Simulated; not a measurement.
# CH₄ClOSi radical: single points with varied inputs, part 2 of 2

Gaussian basis; the settings change from run to run.

## Step 7: wB97X-V/def2-SVP

Options: atoms shaken by 0.08 Å, density fitting with def2-universal-jkfit, the search for lower states set to light.

Input file in.yaml:

```yaml
crystal:
  periodic: [false, false, false]
  atoms:
    - {symbol: C, position_ang: [-0.661477, 0.770491, -0.124623]}
    - {symbol: Si, position_ang: [0.733613, -0.327835, -0.484391]}
    - {symbol: O, position_ang: [1.361714, -0.593434, 1.000204]}
    - {symbol: Cl, position_ang: [-0.092806, -1.989817, -1.395443]}
    - {symbol: H, position_ang: [-1.169644, 1.208801, -0.968987]}
    - {symbol: H, position_ang: [-1.398615, 0.272607, 0.472967]}
    - {symbol: H, position_ang: [-0.325807, 1.823575, 0.424212]}
    - {symbol: H, position_ang: [2.074281, -1.367473, 0.997897]}
basis:
  gaussian: {orbitals: def2-SVP, fitting: {mean_field: def2-universal-jkfit}}
magnetization: {spin_polarized: true, initial_magnetization: 1}
hamiltonian: {xc: {name: wB97X-V}}
scf: {lower_state_search: light}
output: {forces: true}
```

Run with:

```
dft run in.yaml --threads 2 --pin off --events-out ev --progress --plain --max-ram 32768MiB --backend cpu
```

Output (excerpt; [...] marks lines left out):

```text
Functional definition: wB97X-V
  name "wB97X-V"
  cite "Mardirossian & Head-Gordon, Phys. Chem. Chem. Phys. 16, 9904 (2014) doi:10.1039/C3CP54374A"
  cite "Becke, J. Chem. Phys. 107, 8554 (1997) doi:10.1063/1.475007"
  cite "Vydrov & Van Voorhis, J. Chem. Phys. 133, 244103 (2010) doi:10.1063/1.3521275"
[...]
      + integral(e_c_pw_opposite_spin*poly(b97_u_opposite, cos0, cos1)) + vv10(b, c)
480 factors; integrals over basis functions are off by at most 3.2e-1 eV
480 factors; integrals over basis functions are off by at most 3.3e-7 eV
[...]
mean field -23537.45391623 eV, -864.9854771620 hartree, gradient 3.4e-5 eV, S^2 0.751674; 0 other end points of the search recorded, 0 dependent functions left out
[...]
reference -23537.45391538 eV, -864.9854771309 hartree; 25, 24 occupied and 59, 60 virtual orbitals, 480 factors
Total energy: -23537.45391538 eV, -864.9854771309 hartree
Atom 0 at    -0.661477     0.770491    -0.124623 Å, force     0.656079     4.409073     1.153350 eV/Å
Atom 1 at     0.733613    -0.327835    -0.484391 Å, force     0.247862     0.329851    -1.036760 eV/Å
Atom 2 at     1.361714    -0.593434     1.000204 Å, force     2.964326    -3.232014     0.866434 eV/Å
Atom 3 at    -0.092806    -1.989817    -1.395443 Å, force    -0.017694    -0.508735    -0.086526 eV/Å
Atom 4 at    -1.169644     1.208801    -0.968987 Å, force    -0.391470    -0.169089    -1.012658 eV/Å
Atom 5 at    -1.398615     0.272607     0.472967 Å, force    -0.684102    -0.501992     0.812744 eV/Å
Atom 6 at    -0.325807     1.823575     0.424212 Å, force    -0.555718    -2.861993    -0.885811 eV/Å
Atom 7 at     2.074281    -1.367473     0.997897 Å, force    -2.219283     2.534899     0.189226 eV/Å
Dipole moment:     0.179633     0.090805     0.098356 e Å
```

Run time: 6.5 s. Hardware: 2 threads, shared host.

Largest force 4.604 eV/Å, dipole 1.08 D, ⟨S²⟩ 0.752.

## Step 8: PBE0-DH/def2-SVP

This run has atoms shaken by 0.15 Å, density fitting with cc-pVTZ-jkfit, the search for lower states set to light.

Input file in.yaml:

```yaml
crystal:
  periodic: [false, false, false]
  atoms:
    - {symbol: C, position_ang: [-0.597190, 0.690603, -0.085336]}
    - {symbol: Si, position_ang: [0.842237, -0.074837, -0.609919]}
    - {symbol: O, position_ang: [1.148770, -0.468770, 0.754885]}
    - {symbol: Cl, position_ang: [-0.126579, -1.828345, -1.390801]}
    - {symbol: H, position_ang: [-1.238316, 1.261943, -1.280798]}
    - {symbol: H, position_ang: [-1.239166, 0.301784, 0.585911]}
    - {symbol: H, position_ang: [-0.361183, 2.007781, 0.303258]}
    - {symbol: H, position_ang: [2.013491, -1.492585, 1.127864]}
basis:
  gaussian: {orbitals: def2-SVP, fitting: {mean_field: cc-pVTZ-jkfit}}
magnetization: {spin_polarized: true, initial_magnetization: 1}
hamiltonian: {xc: {name: PBE0-DH}}
scf: {lower_state_search: light}
output: {forces: true}
```

Same command.

Output (excerpt; [...] marks lines left out):

```text
Functional definition: PBE0-DH
  name "PBE0-DH"
  cite "Brémond & Adamo, J. Chem. Phys. 135, 024106 (2011) doi:10.1063/1.3604569"
  cite "Perdew, Burke & Ernzerhof, Phys. Rev. Lett. 77, 3865 (1996) doi:10.1103/PhysRevLett.77.3865"
[...]
520 factors; integrals over basis functions are off by at most 1.3e-1 eV
[...]
mean field -23520.60354630 eV, -864.3662374889 hartree, gradient 9.7e-6 eV, S^2 0.752870; 0 other end points of the search recorded, 0 dependent functions left out
12 core orbitals not correlated: weight in the atoms' cores, before any rotation towards them, 1.000 or more for the frozen orbitals, at most 0.000 for the correlated occupied ones
reference -23520.60356220 eV, -864.3662380732 hartree; 13, 12 occupied and 59, 60 virtual orbitals, 520 factors
second order -19.33867145 eV of doubles, -0.00000000 eV of singles
[...]
Total energy: -23523.02089613 eV, -864.4550734567 hartree
Atom 0 at    -0.597190     0.690603    -0.085336 Å, force    -2.261907    12.001099    -5.279066 eV/Å
Atom 1 at     0.842237    -0.074837    -0.609919 Å, force    -1.252000    -0.393820   -10.220330 eV/Å
Atom 2 at     1.148770    -0.468770     0.754885 Å, force     8.152545    -7.970904    12.734722 eV/Å
Atom 3 at    -0.126579    -1.828345    -1.390801 Å, force     0.689734     0.060052    -0.616025 eV/Å
Atom 4 at    -1.238316     1.261943    -1.280798 Å, force     1.524405    -2.281335     3.715102 eV/Å
Atom 5 at    -1.239166     0.301784     0.585911 Å, force    -2.585113    -1.787299     2.314872 eV/Å
Atom 6 at    -0.361183     2.007781     0.303258 Å, force    -0.465392    -4.298277    -0.760643 eV/Å
Atom 7 at     2.013491    -1.492585     1.127864 Å, force    -3.802273     4.670484    -1.888633 eV/Å
Dipole moment:     0.503027     0.152158     0.316387 e Å
```

It took 7 s on 2 threads, shared host.

Largest force 17.093 eV/Å, dipole 2.95 D, ⟨S²⟩ 0.753.

## Step 9: B3LYP/def2-mTZVPP

Options: atoms shaken by 0.15 Å.

Input file in.yaml:

```yaml
crystal:
  periodic: [false, false, false]
  atoms:
    - {symbol: C, position_ang: [-0.553691, 0.879641, 0.082630]}
    - {symbol: Si, position_ang: [0.858094, -0.322378, -0.359799]}
    - {symbol: O, position_ang: [1.233955, -0.594071, 0.940322]}
    - {symbol: Cl, position_ang: [-0.024127, -2.020979, -1.294452]}
    - {symbol: H, position_ang: [-1.144123, 1.305827, -1.179303]}
    - {symbol: H, position_ang: [-1.518615, 0.320855, 0.601051]}
    - {symbol: H, position_ang: [-0.350253, 2.135670, 0.477909]}
    - {symbol: H, position_ang: [1.877659, -1.554290, 0.904953]}
basis:
  gaussian: {orbitals: def2-mTZVPP}
magnetization: {spin_polarized: true, initial_magnetization: 1}
hamiltonian: {xc: {name: B3LYP}}
output: {forces: true}
```

Launched as before.

Output (excerpt; [...] marks lines left out):

```text
Functional definition: B3LYP
  name "B3LYP"
  cite "Stephens, Devlin, Chabalowski & Frisch, J. Phys. Chem. 98, 11623 (1994) doi:10.1021/j100096a001"
  cite "Becke, Phys. Rev. A 38, 3098 (1988) doi:10.1103/PhysRevA.38.3098"
  cite "Lee, Yang & Parr, Phys. Rev. B 37, 785 (1988) doi:10.1103/PhysRevB.37.785"
  cite "Vosko, Wilk & Nusair, Can. J. Phys. 58, 1200 (1980) doi:10.1139/p80-159"
[...]
1077 factors; integrals over basis functions are off by at most 1.1e-3 eV
[...]
mean field -23548.84297368 eV, -865.4040173036 hartree, gradient 8.5e-5 eV, S^2 0.751934; 0 other end points of the search recorded, 0 dependent functions left out
[...]
reference -23548.84321648 eV, -865.4040262265 hartree; 25, 24 occupied and 92, 93 virtual orbitals, 1077 factors
Total energy: -23548.84321648 eV, -865.4040262265 hartree
Atom 0 at    -0.553691     0.879641     0.082630 Å, force    -3.939478     4.162233    -2.945555 eV/Å
Atom 1 at     0.858094    -0.322378    -0.359799 Å, force    -6.506889     5.116671   -16.375257 eV/Å
Atom 2 at     1.233955    -0.594071     0.940322 Å, force     8.983680    -9.048411    16.579940 eV/Å
Atom 3 at    -0.024127    -2.020979    -1.294452 Å, force     0.089210    -0.062480    -0.065269 eV/Å
Atom 4 at    -1.144123     1.305827    -1.179303 Å, force     1.670188    -1.477646     3.589525 eV/Å
Atom 5 at    -1.518615     0.320855     0.601051 Å, force     2.615864     1.639751    -1.014864 eV/Å
Atom 6 at    -0.350253     2.135670     0.477909 Å, force    -0.421638    -4.310666    -0.711783 eV/Å
Atom 7 at     1.877659    -1.554290     0.904953 Å, force    -2.490937     3.980548     0.943262 eV/Å
Dipole moment:     0.335414     0.014732     0.260382 e Å
```

It took 4.6 s on 2 threads, shared host.

Largest force 20.916 eV/Å, dipole 2.04 D, ⟨S²⟩ 0.752.

## Step 10: PBE-QIDH/6-31G

This run has charge +1, multiplicity 1, atoms shaken by 0.15 Å.

Input file in.yaml:

```yaml
crystal:
  periodic: [false, false, false]
  atoms:
    - {symbol: C, position_ang: [-0.662911, 0.882205, -0.069792]}
    - {symbol: Si, position_ang: [0.599163, -0.483365, -0.576606]}
    - {symbol: O, position_ang: [1.101276, -0.668766, 0.739768]}
    - {symbol: Cl, position_ang: [0.280509, -1.642084, -1.228035]}
    - {symbol: H, position_ang: [-1.277279, 1.018650, -1.051412]}
    - {symbol: H, position_ang: [-1.604325, 0.540094, 0.651484]}
    - {symbol: H, position_ang: [-0.408064, 1.602721, 0.401102]}
    - {symbol: H, position_ang: [1.837998, -1.502587, 1.095494]}
basis:
  gaussian: {orbitals: 6-31G}
total_charge: 1
hamiltonian: {xc: {name: PBE-QIDH}}
output: {forces: true}
```

The command is unchanged.

Output (excerpt; [...] marks lines left out):

```text
Functional definition: PBE-QIDH
  name "PBE-QIDH"
  cite "Brémond, Sancho-García, Pérez-Jiménez & Adamo, J. Chem. Phys. 141, 031101 (2014) doi:10.1063/1.4890314"
  cite "Perdew, Burke & Ernzerhof, Phys. Rev. Lett. 77, 3865 (1996) doi:10.1103/PhysRevLett.77.3865"
[...]
618 factors; integrals over basis functions are off by at most 2.0e-4 eV
[...]
mean field -23494.66583123 eV, -863.4130440413 hartree, gradient 6.9e-6 eV, S^2 0.000000; 0 other end points of the search recorded, 0 dependent functions left out
12 core orbitals not correlated: weight in the atoms' cores, before any rotation towards them, 0.999 or more for the frozen orbitals, at most 0.000 for the correlated occupied ones
reference -23494.66583999 eV, -863.4130443630 hartree; 12, 12 occupied and 28, 28 virtual orbitals, 618 factors
second order -9.40533608 eV of doubles, -0.00000000 eV of singles
[...]
Total energy: -23497.80095201 eV, -863.5282576048 hartree
Atom 0 at    -0.662911     0.882205    -0.069792 Å, force    -7.816990   -10.268450    -7.900782 eV/Å
Atom 1 at     0.599163    -0.483365    -0.576606 Å, force     9.012321    67.681707    27.361983 eV/Å
Atom 2 at     1.101276    -0.668766     0.739768 Å, force    11.971935    -5.462560    16.764928 eV/Å
Atom 3 at     0.280509    -1.642084    -1.228035 Å, force   -18.331949   -66.574170   -41.025336 eV/Å
Atom 4 at    -1.277279     1.018650    -1.051412 Å, force     1.165658     1.011755     1.760162 eV/Å
Atom 5 at    -1.604325     0.540094     0.651484 Å, force     2.856751    -0.556228    -1.640069 eV/Å
Atom 6 at    -0.408064     1.602721     0.401102 Å, force     4.380361    10.173215     5.345749 eV/Å
Atom 7 at     1.837998    -1.502587     1.095494 Å, force    -3.238087     3.994731    -0.666635 eV/Å
Dipole moment:     0.354236    -0.145984    -0.172196 e Å
```

Run time: 2.9 s. Hardware: 2 threads, shared host.

Largest force 80.320 eV/Å.

## Step 11: The runs in one table

| level | charge | multiplicity | geometry | functions | energy (eV) | time |
| --- | --- | --- | --- | --- | --- | --- |
| HSE06/x2c-TZVPPall | 0 | 2 | relaxed | 202 | -23598.962 | 9 s |
| SVWN5/def2-TZVPD | 0 | 2 | relaxed | 202 | -23456.791 | 3.4 s |
| wB97X/ANO-RCC-VTZP | -1 | 1 | relaxed | 184 | -23610.656 | 14 s |
| r2SCANh/def2-mTZVP | 0 | 2 | shaken | 99 | -23548.985 | 5.5 s |
| wB97X/aug-cc-pVTZ | -1 | 1 | relaxed | 284 | -23553.240 | 27 s |
| wB97X-V/def2-SVP | 0 | 2 | shaken | 84 | -23537.454 | 6.5 s |
| PBE0-DH/def2-SVP | 0 | 2 | shaken | 84 | -23523.021 | 7 s |
| B3LYP/def2-mTZVPP | 0 | 2 | shaken | 117 | -23548.843 | 4.6 s |
| PBE-QIDH/6-31G | 1 | 1 | shaken | 52 | -23497.801 | 2.9 s |

## Step 12: Results

This closing draws on all 2 parts.

| quantity | value |
| --- | --- |
| runs | 9 |
| quickest | PBE-QIDH/6-31G, 2.9 s |
| slowest | wB97X/aug-cc-pVTZ, 27 s |
| spread of total energies, same state and geometry | 142.2 eV |
| dipole, same state and geometry | 1.01 to 1.01 D |

In words: wB97X/aug-cc-pVTZ took 9 times as long as PBE-QIDH/6-31G. The jobs differ in tasks and options as well as level. The totals spread over 142 eV; they can't be compared across methods or bases. Some of these runs are scalar-relativistic and others not, which shifts the totals of all-electron atoms past neon by eV; core potentials, where a basis has them, take the core out of the total altogether. At the PBE0-D4/def2-TZVP geometry and in the same state, runs without warnings or point charges leave forces up to 0.73 eV/Å (SVWN5/def2-TZVPD), against 20.9 eV/Å where the atoms were moved.
